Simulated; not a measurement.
# LiNbO2: field gradients as cell or settings change, part 2 of 4

More tests of how the quadrupolar parameters of LiNbO2 respond to changes of cell, atoms or settings. The cell is a refined structure from the COD. Its positions were relaxed in an earlier run. Planned: z stretched by -3 %, ions relaxed; z stretched by -2 %, ions relaxed; z stretched by -1 %, ions relaxed; z stretched by +1 %, ions relaxed.

DFT, PBE, plane-wave PAW, default files, scalar-relativistic, frozen cores. Earlier steps stand in the parts before.

## 3. Z stretched by -2 %, ions relaxed

input.yaml

```yaml
crystal:
  lattice:
    - [2.9209999115, 0.0, 0.0]
    - [-1.4604999557, 2.5296601278, 0.0]
    - [0.0, 0.0, 10.24982]
  atoms:
    - { symbol: Li, position: [0.0, 0.0, 0.0] }
    - { symbol: Li, position: [0.0, 0.0, 0.5] }
    - { symbol: Nb, position: [0.3333333333, 0.6666666667, 0.75], spin: 2.0 }
    - { symbol: Nb, position: [0.6666666667, 0.3333333333, 0.25], spin: 2.0 }
    - { symbol: O, position: [0.3333333333, 0.6666666667, 0.1232868518] }
    - { symbol: O, position: [0.6666666667, 0.3333333333, 0.6232868518] }
    - { symbol: O, position: [0.3333333333, 0.6666666667, 0.3767131482] }
    - { symbol: O, position: [0.6666666667, 0.3333333333, 0.8767131482] }
magnetization:
  spin_polarized: true
kpoints:
  mp_grid: { grid: [12, 12, 3] }
scf:
  occupations: { method: fermi_dirac, width: 0.02 }
hamiltonian:
  xc: pbe
  pseudopotentials: { kind: paw, frozen_core: stored }
output:
  forces: true
  stress: true
  populations: true
  efg: { quadrupole_moments_barn: { Li: -0.0401, Nb: -0.32, O: -0.02558 } }
relax:
  f_tol: 0.02
  max_steps: 60
```

On the command line:

```bash
> dft run input.yaml --threads 1 --pin off --max-ram 3072MiB --backend cpu --events-out ev --progress --plain --runs-dir out
```

The program printed:

```text
Warning: output.stress: scf.convergence.dr2_threshold = 1e-7 eV (the SCF's general default) is looser than the 8e-10 eV advised for a printed stress (1e-10 eV for each atom of the cell: 8). What an SCF threshold leaves in a stress goes as its square root, and in the free energy as the threshold itself, and one threshold admits the most on a small cell: of the crystals measured, under no hybrid functional and no lock of the moments, on runs that ended without the residual-converged pass, on stresses that held no estimate of that error, the worst erred by over 100 MPa in a component at 1e-7 eV an atom and by under 5 at 1e-10. Every solve of this run answers to scf.convergence.dr2_threshold, and the tensor of one is reported: a single SCF on the reported geometry and on this run's grids (its basis.xc_grid and basis.ecutrho_ratio typed), with scf.convergence.dr2_threshold at 8e-10 eV or tighter, prints it and tightens no other solve. Else set scf.convergence.dr2_threshold to 8e-10 eV or tighter. The threshold is an SCF's pass mark: one that does not reach it within its budget of iterations ends unconverged, or closes short of it on a stop that the run arms, and scf.convergence.dr2_threshold's page says what that costs each kind of run
Warning: RAYON_NUM_THREADS=1 ignored (pool sized by the plan → 1); use --threads N
Nb: output.efg is read without spin–orbit coupling, which moves field gradients at and beside such atoms by some per cent and up to a factor of two; PAW files take it under magnetization.noncollinear and magnetization.spin_orbit
Engine: dft, x86_64-unknown-linux-gnu
Pseudopotentials: kind: paw
Pseudopotential: Li, paw, valence charge 3, recommended cutoff 420 eV (normal), Li.paw
Pseudopotential: Nb, paw, valence charge 13, recommended cutoff 420 eV (normal), Nb.paw
Pseudopotential: O, paw, valence charge 6, recommended cutoff 420 eV (normal), O.paw
Functional definition: PBE
  parameter kappa = 0.804
  parameter beta = 0.06672455060314922
  exchange = pbe_x(kappa = kappa, mu = beta*pi^2/3)
  correlation = pbe_c(beta = beta)
Crystal: 8 atoms, lattice volume = 75.737 Å³
Basis set: ecut = 420 eV, 1463 PW (Γ), exchange–correlation on 40×40×144 points (8 copies of the dense FFT grid, shifted against one another)
Bands: 38, of which v1, the nominal top of the filled ones, is band 28 counted from 1 (27 counted from 0)
Symmetry: 24 space group operations
Space group: P63/mmc (ITA 194), of the structure as read, at distance tolerance 4.2e-5 Å
Magnetic group: BNS 194.263 (UNI 1493), of the structure as read, at distance tolerance 4.2e-5 Å
k-points: 38 of 432
Non-local potential: Li, projectors of the file, l = 0: 3, l = 1: 2, l = 2: 1
Non-local potential: Nb, projectors of the file, l = 0: 3, l = 1: 2, l = 2: 2, l = 3: 1
Non-local potential: O, projectors of the file, l = 0: 2, l = 1: 2, l = 2: 1
PAW form: soft (Blöchl's): semilocal exchange-correlation on the pseudo side does not see the compensation charge
PAW one-centre angular grid: Li, 110 points (default); XC on 64 Gauss nodes
PAW one-centre angular grid: Nb, 590 points (default); XC on 64 Gauss nodes
PAW one-centre angular grid: O, 110 points (default); XC on 64 Gauss nodes
Initial density: superposition of atomic densities (chi_scale 0.1, normalization cell, long waves kept (reshape's long-wave potential 0.12 eV rms))
Starting moments: Σ|m| = 4 μB on 2 of 8 sites
Initial wavefunctions: pseudopotential atomic-orbital guess
Functional: x = pbe(κ = 0.804, μ = 0.2195149727645171), c = pbe(β = 0.06672455060314922)
iter 1 solved again at ethr=2.98e-3 eV; its pass at ethr=3.10e-3 eV (dr2=1.67e0 eV) is discarded
SCF iter   1: F=—  HF=-11790.138628 eV  |F-HF|=—  |Δ(HF+E_count)|=         —  Δρ=4.91e-2 (↑4.75e-2 ↓4.91e-2)  dr2=1.67e0  dr2_m=1.11e0  M=0.018 μB ∫|m|=1.327 μB  β_m=0.30  ethr=2.98e-3  ⟨swp⟩=1.0  Hψ=16340  notcnv=0
Mixer restart at iter 1: flushing history
preconditioner: auto → Resta (q_TF=auto, 2.594 Å⁻¹)  ε∞=5.5  [insulator: Δε(μ)=0.053 eV  Ē_g=12.134 eV  σ=0.020 eV  W_gap=0.57  n_scr=26 (ndim 8)  ℏωp=25.6 eV  f_vac=0.000  D(μ)=0.44/eV (n_scr^D=2)  ε∞_Penn≈5.5]
spin=Collinear: Resta preconditioning applied to the charge; magnetization (m = ρ↑ − ρ↓) channel mixes plain (no charge-response kernel on spin).
SCF iter   2: F=—  HF=-11791.221539 eV  |F-HF|=—  |Δ(HF+E_count)|=    1.08e0  Δρ=3.52e-2 (↑3.42e-2 ↓3.52e-2)  dr2=8.51e-1  dr2_m=5.79e-1  M=0.000 μB ∫|m|=1.045 μB  β_m=0.65  ethr=2.98e-3  ⟨swp⟩=2.0  Hψ=3374  notcnv=0
SCF iter   3: F=—  HF=-11792.820926 eV  |F-HF|=—  |Δ(HF+E_count)|=    1.60e0  Δρ=1.07e-2 (↑5.67e-3 ↓1.07e-2)  dr2=5.90e-2  dr2_m=2.62e-2  M=0.000 μB ∫|m|=0.295 μB  β_m=0.66  ethr=1.52e-3  ⟨swp⟩=2.4  Hψ=5201  notcnv=0  defer=64
SCF iter   4: F=—  HF=-11792.864025 eV  |F-HF|=—  |Δ(HF+E_count)|=         —  Δρ=5.13e-3 (↑5.13e-3 ↓3.67e-3)  dr2=5.44e-3  dr2_m=1.24e-2  M=0.000 μB ∫|m|=0.116 μB  β_m=0.66  ethr=1.05e-4  ⟨swp⟩=2.6  Hψ=5197  notcnv=0  defer=189
SCF iter   5: F=—  HF=-11792.870220 eV  |F-HF|=—  |Δ(HF+E_count)|=   6.19e-3  Δρ=2.26e-3 (↑2.26e-3 ↓1.79e-3)  dr2=9.48e-4  dr2_m=2.65e-3  M=0.000 μB ∫|m|=0.057 μB  β_m=0.83  ethr=9.72e-6  ⟨swp⟩=2.1  Hψ=4848  notcnv=0  defer=189
SCF iter   6: F=—  HF=-11792.872183 eV  |F-HF|=—  |Δ(HF+E_count)|=   1.96e-3  Δρ=1.77e-4 (↑1.30e-4 ↓1.77e-4)  dr2=6.60e-5  dr2_m=6.86e-6  M=0.000 μB ∫|m|=0.004 μB  β_m=0.91  ethr=1.69e-6  ⟨swp⟩=2.0  Hψ=5197  notcnv=0  defer=189
SCF iter   7: F=—  HF=-11792.872189 eV  |F-HF|=—  |Δ(HF+E_count)|=   5.21e-6  Δρ=5.38e-5 (↑5.38e-5 ↓5.24e-5)  dr2=1.00e-5  dr2_m=2.89e-8  M=0.000 μB ∫|m|=0.000 μB  β_m=0.96  ethr=1.18e-7  ⟨swp⟩=2.0  Hψ=4026  notcnv=0  defer=189
SCF iter   8: F=—  HF=-11792.872190 eV  |F-HF|=—  |Δ(HF+E_count)|=   1.10e-6  Δρ=1.84e-5 (↑1.84e-5 ↓1.42e-5)  dr2=9.24e-7  dr2_m=8.89e-9  M=0.000 μB ∫|m|=0.000 μB  β_m=0.98  ethr=1.79e-8  ⟨swp⟩=2.2  Hψ=3773  notcnv=0  defer=189
SCF iter   9: F=-11792.872190 eV  HF=-11792.872190 eV  |F-HF|=3.99e-9  |Δ(HF+E_count)|=   3.31e-8  Δρ=2.06e-6 (↑2.06e-6 ↓1.13e-6)  dr2=9.50e-9  dr2_m=3.95e-10  M=0.000 μB ∫|m|=0.000 μB  ethr=1.65e-9  ⟨swp⟩=1.0  Hψ=7180  notcnv=0
WARN: the starting moments were not kept: the SCF closed with an absolute magnetisation of 2.7e-5 μB, where they sum to 4 μB in size (2 sites). That is at most 0.1 of that sum. Measured as dr2_m measures the in/out step, that magnetisation stands 1.0e-10 eV from none, at or under the dr2_threshold of 1.0e-5 eV: it is no larger than a step whose dr2_m would equal this threshold. The system may hold no moment; this SCF shows only that its start led to no more than that. To try another start: raise the starting moments (crystal.atoms[].spin, magnetization.per_species, magnetization.initial_magnetization, or on a non-collinear deck that types none of these the spinor_matrix: blocks that start its atoms; where the total moment is fixed, keep their sum and leave initial_magnetization as it is; typed ones take the place of any that the run laid by itself, positive ones on a crystal's lanthanoids without a Hubbard term where scf.initial_density.shell_occupations: [] is typed) or, if the notice of its spin-set hold's release reads "site moments contracting" or "site moments show no strong build", lengthen the hold (scf.mixing.spin_hold: { on: { confirm: 4 } }). Each may lead to a state that holds a moment. A second SCF, from the converged charge density, with the starting moments and any scf.initial_density.shell_occupations laid on it anew, would have followed, and was not run: the deck does not ask for one (magnetization.retry_lost_moments is false, the default). To let it run, set magnetization.retry_lost_moments: true and run the deck again, where that key's refused combinations let it; where memory then withholds it, that run's warning says so.
SCF 1 converged in 9 iterations: F = -11792.872190 eV  dr2 = 9.50e-9
relax step   1: F+E_penalty+E_count = -11792.87218971 eV  Δ(F+E_penalty+E_count) = +0.000e0 eV  max|allowed force component| = 4.413e-1 eV/Å  Δτ_max = 0.0000 Å  (9 SCF iters, dr2 threshold 1.00e-5 eV, accepted)
Initial density: handed on by an earlier stage of this run
Starting moments: Σ|m| = 4 μB on 2 of 8 sites; this step starts from the density that it was given
Initial wavefunctions: those handed on with the density
iter 1 solved again at ethr=6.91e-6 eV; its pass at ethr=3.10e-3 eV (dr2=3.87e-3 eV) is discarded
SCF iter   1: F=—  HF=-11792.888349 eV  |F-HF|=—  |Δ(HF+E_count)|=         —  Δρ=1.39e-3 (↑1.39e-3 ↓1.39e-3)  dr2=3.95e-3  dr2_m=3.78e-10  M=0.000 μB ∫|m|=0.000 μB  β_m=0.65  ethr=6.91e-6  ⟨swp⟩=1.8  Hψ=8595  notcnv=0  defer=184
preconditioner: auto → Resta (q_TF=auto, 2.594 Å⁻¹)  ε∞=5.4  [insulator: Δε(μ)=1.599 eV  Ē_g=12.193 eV  σ=0.020 eV  W_gap=1.00  n_scr=26 (ndim 8)  ℏωp=25.6 eV  f_vac=0.000  D(μ)=0.00/eV (n_scr^D=0)  ε∞_Penn≈5.4]
spin=Collinear: Resta preconditioning applied to the charge; magnetization (m = ρ↑ − ρ↓) channel mixes plain (no charge-response kernel on spin).
SCF iter   2: F=—  HF=-11792.887441 eV  |F-HF|=—  |Δ(HF+E_count)|=   9.07e-4  Δρ=5.87e-4 (↑5.87e-4 ↓5.87e-4)  dr2=7.17e-4  dr2_m=1.25e-10  M=0.000 μB ∫|m|=0.000 μB  β_m=0.40  ethr=6.91e-6  ⟨swp⟩=2.2  Hψ=4828  notcnv=0  defer=184
SCF iter   3: F=—  HF=-11792.887787 eV  |F-HF|=—  |Δ(HF+E_count)|=   3.46e-4  Δρ=2.72e-4 (↑2.72e-4 ↓2.72e-4)  dr2=1.51e-4  dr2_m=1.07e-10  M=0.000 μB ∫|m|=0.000 μB  β_m=0.70  ethr=1.28e-6  ⟨swp⟩=2.0  Hψ=3882  notcnv=0  defer=184
SCF iter   4: F=—  HF=-11792.888418 eV  |F-HF|=—  |Δ(HF+E_count)|=   6.30e-4  Δρ=8.32e-5 (↑8.31e-5 ↓8.32e-5)  dr2=4.58e-5  dr2_m=3.43e-12  M=0.000 μB ∫|m|=0.000 μB  β_m=0.85  ethr=2.70e-7  ⟨swp⟩=2.0  Hψ=4712  notcnv=0  defer=184
SCF iter   5: F=—  HF=-11792.888412 eV  |F-HF|=—  |Δ(HF+E_count)|=   5.94e-6  Δρ=1.43e-5 (↑1.43e-5 ↓1.43e-5)  dr2=6.76e-7  dr2_m=1.59e-12  M=0.000 μB ∫|m|=0.000 μB  β_m=0.92  ethr=8.17e-8  ⟨swp⟩=2.0  Hψ=3878  notcnv=0  defer=184
SCF iter   6: F=-11792.888411 eV  HF=-11792.888412 eV  |F-HF|=1.20e-6  |Δ(HF+E_count)|=   6.40e-7  Δρ=1.77e-5 (↑1.77e-5 ↓1.77e-5)  dr2=1.34e-6  dr2_m=6.13e-14  M=0.000 μB ∫|m|=0.000 μB  ethr=1.21e-9  ⟨swp⟩=1.7  Hψ=7343  notcnv=0
the starting moments were not kept: the SCF closed with an absolute magnetisation of 3.3e-7 μB, where they sum to 4 μB in size (2 sites). That is at most 0.1 of that sum. Measured as dr2_m measures the in/out step, that magnetisation stands 1.7e-14 eV from none, at or under the dr2_threshold of 1.2e-5 eV: it is no larger than a step whose dr2_m would equal this threshold.
SCF 2 converged in 6 iterations: F = -11792.888411 eV  dr2 = 1.34e-6
relax step   2: F+E_penalty+E_count = -11792.88841112 eV  Δ(F+E_penalty+E_count) = -1.622e-2 eV  max|allowed force component| = 1.843e-3 eV/Å  Δτ_max = 0.0184 Å  (6 SCF iters, dr2 threshold 1.22e-5 eV, accepted)
iter 1 solved again at ethr=4.32e-10 eV; its pass at ethr=3.10e-3 eV (dr2=2.42e-7 eV) is discarded
SCF iter   1: F=—  HF=-11792.888412 eV  |F-HF|=—  |Δ(HF+E_count)|=         —  Δρ=7.98e-6 (↑7.98e-6 ↓7.96e-6)  dr2=2.42e-7  dr2_m=7.22e-14  M=0.000 μB ∫|m|=0.000 μB  β_m=0.65  ethr=4.32e-10  ⟨swp⟩=1.0  Hψ=7600  notcnv=0  defer=184
preconditioner: auto → Resta (q_TF=auto, 2.594 Å⁻¹)  ε∞=5.4  [insulator: Δε(μ)=1.602 eV  Ē_g=12.216 eV  σ=0.020 eV  W_gap=1.00  n_scr=26 (ndim 8)  ℏωp=25.6 eV  f_vac=0.000  D(μ)=0.00/eV (n_scr^D=0)  ε∞_Penn≈5.4]
spin=Collinear: Resta preconditioning applied to the charge; magnetization (m = ρ↑ − ρ↓) channel mixes plain (no charge-response kernel on spin).
SCF iter   2: F=—  HF=-11792.888412 eV  |F-HF|=—  |Δ(HF+E_count)|=   2.08e-7  Δρ=3.83e-6 (↑3.82e-6 ↓3.83e-6)  dr2=5.16e-8  dr2_m=2.03e-14  M=0.000 μB ∫|m|=0.000 μB  β_m=0.61  ethr=4.32e-10  ⟨swp⟩=2.1  Hψ=4026  notcnv=0  defer=184
SCF iter   3: F=-11792.888412 eV  HF=-11792.888412 eV  |F-HF|=4.38e-8  |Δ(HF+E_count)|=   5.76e-8  Δρ=3.10e-6 (↑3.10e-6 ↓3.09e-6)  dr2=5.17e-8  dr2_m=3.70e-15  M=0.000 μB ∫|m|=0.000 μB  ethr=9.21e-11  ⟨swp⟩=1.7  Hψ=7664  notcnv=0
the starting moments were not kept: the SCF closed with an absolute magnetisation of 7.5e-8 μB, where they sum to 4 μB in size (2 sites). That is at most 0.1 of that sum. Measured as dr2_m measures the in/out step, that magnetisation stands 7.0e-16 eV from none, at or under the dr2_threshold of 1.0e-7 eV: it is no larger than a step whose dr2_m would equal this threshold.
SCF 3 converged in 3 iterations: F = -11792.888412 eV  dr2 = 5.17e-8
relax step   3: F+E_penalty+E_count = -11792.88841201 eV  Δ(F+E_penalty+E_count) = -8.943e-7 eV  max|allowed force component| = 1.694e-3 eV/Å  Δτ_max = 0.0000 Å  (3 SCF iters, accepted)
NSCF: frozen V_eff on 38 k-points
the band table was solved once a step of the walk had ended and its energy, with any forces and stress, was formed, with the checks that follow a solve (12770 applications of the Hamiltonian). They found nothing against the state; the energy, forces and stress were not computed again (output.eigenvalues in the input reference)
SCF converged after 3 iterations
Magnetization: 0.0000 μB (28.0000 up, 28.0000 down)
Absolute magnetization: 0.0000 μB (∫|ρ↑−ρ↓|, with the PAW one-centre terms)
Spin contamination: 0.0000 ħ² per cell (⟨S²⟩ above its minimum at these occupations)
Per-site moments (μB) at R_I (Å): [(-7.083292810930119e-10, 0.8647501056070669), (-7.083292776529717e-10, 0.8647501056070667), (-4.56361422536387e-9, 0.8827012819444646), (-4.5636143357415e-9, 0.8827012819444645), (7.1899709883333694e-9, 0.8647501056070669), (7.189970904837264e-9, 0.8647501056070669), (7.189971002667171e-9, 0.8647501056070667), (7.189970929364081e-9, 0.8647501056070671)]
Free energy (F): -11792.888412 eV
Harris-Foulkes:  -11792.888412 eV  (|F-HF|=4.38e-8)
Internal energy: -11792.888412 eV  (E = F + TS)
E sigma→0 (E₀):  -11792.888412 eV
Fermi energy:    14.475260 eV
--- Per-component energies (eV) ---
  E_band       = -321.161743
  E_kinetic    = 1543.549173
  E_local      = -3158.719363  (includes V_loc(G=0)·N_el)
  E_nonlocal   = 361.161054
  E_hartree    = 1075.875048
  E_xc         = -672.935630
  E_vxc        = -837.364749  (∫ρ·V_xc dr)
  E_paw        = -6820.027544  (= ΣΔE_a)
  E_vpaw       = -381.543237  (= ΣTr[D̂ρ^β])
  E_aug_tail   = 0.009939  (compensation charges beyond the density's cutoff)
  E_ewald      = -4121.801088
  E_smearing   = -0.000000  (= −TS)
  E_closure    = -0.000000  (closes the sum)
  Σ components = -11792.888412   (vs F -11792.888412, Δ=0.00e0)
--- Forces (eV/Å), atoms counted from 1 ---
  atom   1  Li    -0.00000000     0.00000000     0.00000000
  atom   2  Li     0.00000000     0.00000000     0.00000000
  atom   3  Nb    -0.00000000    -0.00000000     0.00000000
  atom   4  Nb     0.00000000     0.00000000     0.00000000
  atom   5  O      0.00000000     0.00000000    -0.00169369
  atom   6  O      0.00000000    -0.00000000    -0.00169369
  atom   7  O      0.00000000     0.00000000     0.00169369
  atom   8  O     -0.00000000    -0.00000000     0.00169369
  max |Σ_I F_I| component: 5.55e-17 eV/Å
--- Stress (GPa, compression-positive) ---
        1.108246       0.000000       0.000000
       -0.000000       1.108246       0.000000
        0.000000       0.000000       7.012545
  P = ⅓ Tr σ = 3.0763 GPa (30.763 kbar)
--- PAW observables at the nuclei: V_zz in 10²¹ V/m², potentials from the cell's mean, atoms counted from 1 ---
  atom   1  Li V_zz =    +0.055025   η = 0.0000   by run symmetry: allowed   C_q = -0.0534 MHz
            electrostatic potential = -175.756243 V   contact ρ = 94.468299 e/Å³   contact ρ_s (e/Å³): all electrons -0.000000, valence -0.000000
  atom   2  Li V_zz =    +0.055025   η = 0.0000   by run symmetry: allowed   C_q = -0.0534 MHz
            electrostatic potential = -175.756243 V   contact ρ = 94.468299 e/Å³   contact ρ_s (e/Å³): all electrons -0.000000, valence -0.000000
  atom   3  Nb V_zz =    +4.265060   η = 0.0000   by run symmetry: allowed   C_q = -33.0012 MHz
            electrostatic potential = -6138.272693 V   contact ρ = 540904.162222 e/Å³   contact ρ_s (e/Å³): all electrons -0.000000, valence +0.000000
  atom   4  Nb V_zz =    +4.265060   η = 0.0000   by run symmetry: allowed   C_q = -33.0012 MHz
            electrostatic potential = -6138.272693 V   contact ρ = 540904.162222 e/Å³   contact ρ_s (e/Å³): all electrons -0.000000, valence +0.000000
  atom   5  O  V_zz =    -2.140639   η = 0.0000   by run symmetry: allowed   C_q = +1.3240 MHz
            electrostatic potential = -627.178262 V   contact ρ = 2156.739138 e/Å³   contact ρ_s (e/Å³): all electrons +0.000000, valence +0.000000
  atom   6  O  V_zz =    -2.140639   η = 0.0000   by run symmetry: allowed   C_q = +1.3240 MHz
            electrostatic potential = -627.178262 V   contact ρ = 2156.739138 e/Å³   contact ρ_s (e/Å³): all electrons +0.000000, valence +0.000000
  atom   7  O  V_zz =    -2.140639   η = 0.0000   by run symmetry: allowed   C_q = +1.3240 MHz
            electrostatic potential = -627.178262 V   contact ρ = 2156.739138 e/Å³   contact ρ_s (e/Å³): all electrons +0.000000, valence +0.000000
  atom   8  O  V_zz =    -2.140639   η = 0.0000   by run symmetry: allowed   C_q = +1.3240 MHz
            electrostatic potential = -627.178262 V   contact ρ = 2156.739138 e/Å³   contact ρ_s (e/Å³): all electrons +0.000000, valence +0.000000
--- Band table (eV; the first three rows and the last of 76) ---
  k-point 0 ↑: bands = ["-42.1886", "-42.1885", "-32.1370", "-32.1366", "-18.5735", "-18.5719", "-17.6666", "-17.6666", "-17.6666", "-17.6666", "-6.8280", "-6.6034", "-5.6394", "-5.3557", "5.6236", "6.6585", "8.4242", "8.4639", "8.4639", "8.5140", "8.5140", "9.1654", "9.1654", "9.2679", "9.2679", "10.1379", "13.3023", "13.6867", "15.2891", "15.2891", "15.3915", "15.3915", "16.5293", "16.5293", "16.5716", "16.6046", "16.6429", "16.6429"]
  k-point 1 ↑: bands = ["-42.1886", "-42.1885", "-32.1369", "-32.1367", "-18.5731", "-18.5723", "-17.6666", "-17.6666", "-17.6666", "-17.6666", "-6.7803", "-6.6699", "-5.5583", "-5.4184", "5.8113", "6.2941", "8.4752", "8.4752", "8.5001", "8.5001", "8.9303", "9.1918", "9.1918", "9.2433", "9.2433", "9.7465", "13.4377", "13.6232", "15.3148", "15.3148", "15.3660", "15.3660", "16.5572", "16.5572", "16.5739", "16.5899", "16.6140", "16.6140"]
  k-point 2 ↑: bands = ["-42.1766", "-42.1766", "-32.1353", "-32.1349", "-18.5498", "-18.5481", "-17.7645", "-17.7644", "-17.6857", "-17.6856", "-6.7469", "-6.5214", "-5.6595", "-5.3827", "5.7344", "6.7830", "8.2038", "8.2201", "8.3111", "8.5276", "8.6053", "8.9398", "9.0449", "9.1751", "9.3662", "10.1548", "13.2307", "13.3756", "15.3491", "15.3874", "15.4733", "15.4834", "16.3893", "16.4752", "16.6716", "16.7724", "16.9603", "17.0534"]
  k-point 37 ↓: bands = ["-41.9837", "-41.9837", "-32.1078", "-32.1077", "-18.7064", "-18.7064", "-18.4705", "-18.4703", "-18.1554", "-18.1554", "-5.8980", "-5.8980", "-5.4387", "-5.4387", "6.0400", "6.0599", "7.0435", "7.0435", "7.5106", "7.5106", "7.8761", "7.9127", "8.6250", "8.6250", "9.0892", "9.0892", "13.0144", "13.0346", "15.6604", "15.6604", "17.6543", "17.6543", "17.7284", "17.7284", "17.7966", "17.9231", "22.7296", "22.7296"]
--- Relaxed structure (3 steps of the walk, 3 accepted, 0 SCFs on fresh bases) ---
  F+E_penalty+E_count = -11792.88841201 eV   max|allowed force component| = 1.694e-3 eV/Å
  atoms:
    - { symbol: Li, position: [-5.350116346281727e-35, -2.458491838689988e-35, 4.2311071706059396e-20] }
    - { symbol: Li, position: [-1.1207386427327895e-34, -1.1975234439901084e-34, 0.49999999999999994] }
    - { symbol: Nb, position: [0.3333333333333333, 0.6666666666666666, 0.7499999999999999] }
    - { symbol: Nb, position: [0.6666666666666667, 0.3333333333333333, 0.24999999999999997] }
    - { symbol: O, position: [0.3333333333333333, 0.6666666666666666, 0.12149048075301541] }
    - { symbol: O, position: [0.6666666666666667, 0.3333333333333333, 0.6214904807530154] }
    - { symbol: O, position: [0.3333333333333333, 0.6666666666666666, 0.37850951924698456] }
    - { symbol: O, position: [0.6666666666666667, 0.3333333333333333, 0.8785095192469845] }
--- Löwdin populations: 8 sites ---
  site symbol       q [e]    m [muB]
     0     Li      2.2621    -0.0000
     1     Li      2.2621    -0.0000
     2     Nb     12.1325    -0.0000
     3     Nb     12.1325    -0.0000
     4      O      6.7269     0.0000
     5      O      6.7269     0.0000
     6      O      6.7269     0.0000
     7      O      6.7269     0.0000
  spilling = 0.005411 (of n_electrons = 56.000000)
```

Wall time 72 s (1 thread of Intel Xeon at 2.50GHz (Skylake/Cascade Lake), shared host); peak memory 0.52 GiB.

The steps of the relaxation:

```csv
step,energy change (eV),largest force component (eV/Å)
1,0.0000,0.441
2,-0.0162,0.002
3,-0.0162,0.002
```

Atom 7 and its like (O) moved farthest, 0.018 Å; the mean move was 0.009 Å.

The run ends with gap on the mesh 1.60 eV, largest force 0.002 eV/Å, pressure 3.1 GPa.

What changed since step 2 (V_zz in 10²¹ V/m²):

```csv
site,atoms,"V_zz, step 2","V_zz, step 3","η, step 2","η, step 3"
Li,"1, 2",0.071,0.055,0.00,0.00
Nb,"3, 4",4.33,4.27,0.00,0.00
O,"5, 6, 7, …",-2.30,-2.14,0.00,0.00
```

The sizes of the gradients above 0.15 moved by 7 % at O (-2.30 to -2.14). With rigid cores the core electrons don't respond to the crystal's field.

(Continued in part 3 of 4.)
